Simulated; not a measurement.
# Re (hcp type): a single-point run

Aim: a sound single-point run of Re (hcp type). The structure is shown as the input types it.

Program: an electronic-structure code. Level of theory: DFT, PBE, PAW with the program's default frozen-core files, scalar-relativistic. These are calculated values, not measurements.

**Experimental background.**

Rhenium (hcp, $P6_3/mmc$): measured values

The ambient volume is $14.733$ Å$^3$ per atom, an X-ray value quoted from earlier work [1]. Thermal expansion and zero-point motion make it larger than the static volume, by roughly half a percent.

Photoemission with Mg K$\alpha$ radiation on elemental Re puts the $4f_{7/2}$ and $4f_{5/2}$ levels at binding energies of $39.8$ and $42.2$ eV, a spin-orbit splitting of $2.4$ eV [3]. The $4f_{7/2}$ energy is roughly half an electronvolt below the usual value for the metal. Core-hole relaxation affects both binding energies but largely cancels in the splitting, which is the better quantity to compare with ground-state eigenvalues.

Room-temperature diffraction in a diamond anvil cell to $414$ GPa, without a pressure medium and on a platinum pressure scale, gives $K_0 = 374 \pm 17$ GPa and $K_0' = 4.5 \pm 0.2$ [1]. These come from a Vinet fit with the ambient volume fixed at the value above, and are best compared as a pair.

In commercial powder at room temperature, the fitted centre of the $L_3$ white line is $10538.2 \pm 0.1$ eV, on an energy scale calibrated with elemental Re [2]. It marks the peak, not the absorption onset.

Magnetisation of unannealed powder shows type-I superconductivity at $2.5$ K [4]. This is doubtful as an intrinsic value: well-annealed rhenium usually gives about $1.7$ K, and the transition varies with preparation and shear strain [4].

Sources

[1] "Exploring toroidal anvil profiles for larger sample volumes above 4 Mbar" (2024, doi:10.1038/s41598-024-61861-2)
[2] "Spin-Orbit Coupling in Iridium-Based 5d Compounds Probed by X-ray Absorption Spectroscopy" (2012, arXiv:1205.6540)
[3] "Electronic structure of the Mo$_{1-x}$Re$_x$ alloys studied through resonant photoemission spectroscopy" (2018, arXiv:1801.05087)
[4] "Emergent superconductivity by Re doping in type -II Weyl semimetal NiTe2" (2020, arXiv:2009.08690)

The runs below aren't set against these values.

### Step 1. The structure to begin with

It takes space group P6_3/mmc (No. 194, hexagonal). The conventional cell has a = 2.798 Å, b = 2.798 Å, c = 4.523 Å, α = 90.00°, β = 90.00°, γ = 120.00°. Re (site symmetry -6m2) has 12 Re at 2.78 to 2.80 Å as nearest neighbours.

As a file:

```
CELL_PARAMETERS angstrom
2.79771 0.00000 0.00000
-1.39885 2.42288 0.00000
0.00000 0.00000 4.52295
ATOMIC_POSITIONS crystal
Re 0.33333 0.66667 0.25000
Re 0.66667 0.33333 0.75000
```

### Step 2. Input and run

The input, input.yaml:

```yaml
crystal:
  lattice:
    - [2.7977061402, 0.0, 0.0]
    - [-1.39885307, 2.4228845897, 0.0]
    - [0.0, 0.0, 4.5229545082]
  atoms:
    - { symbol: Re, position: [0.3333333333, 0.6666666667, 0.25] }
    - { symbol: Re, position: [0.6666666667, 0.3333333333, 0.75] }
kpoints:
  mp-grid: { grid: [14, 14, 8] }
scf:
  occupations: { method: fermi_dirac, width: 0.08 }
  max_iter: 100
hamiltonian:
  xc: pbe
  pseudopotentials: { kind: paw }
output:
  forces: true
  stress: true
  eigenvalues: true
  efg: { contact_densities: true }
```

The run is started by

```sh
$ dft run input.yaml --threads 1 --pin off --max-ram 2048MiB --backend cpu --events-out ev --progress --plain --runs-dir out
```

**Question.** How will this run end, and is anything wrong with its input?

The run ended at the input check. The line that matters: «line 10 column 3: unknown field `mp-grid`, expected one of mp_grid, list, band_path, initial_grid, further_shifts»

Look at the input: kpoints.mp-grid.grid is [14, 14, 8]. One keyword is written wrongly, so the input can't be read.

What to do: spell the key as the program lists it.
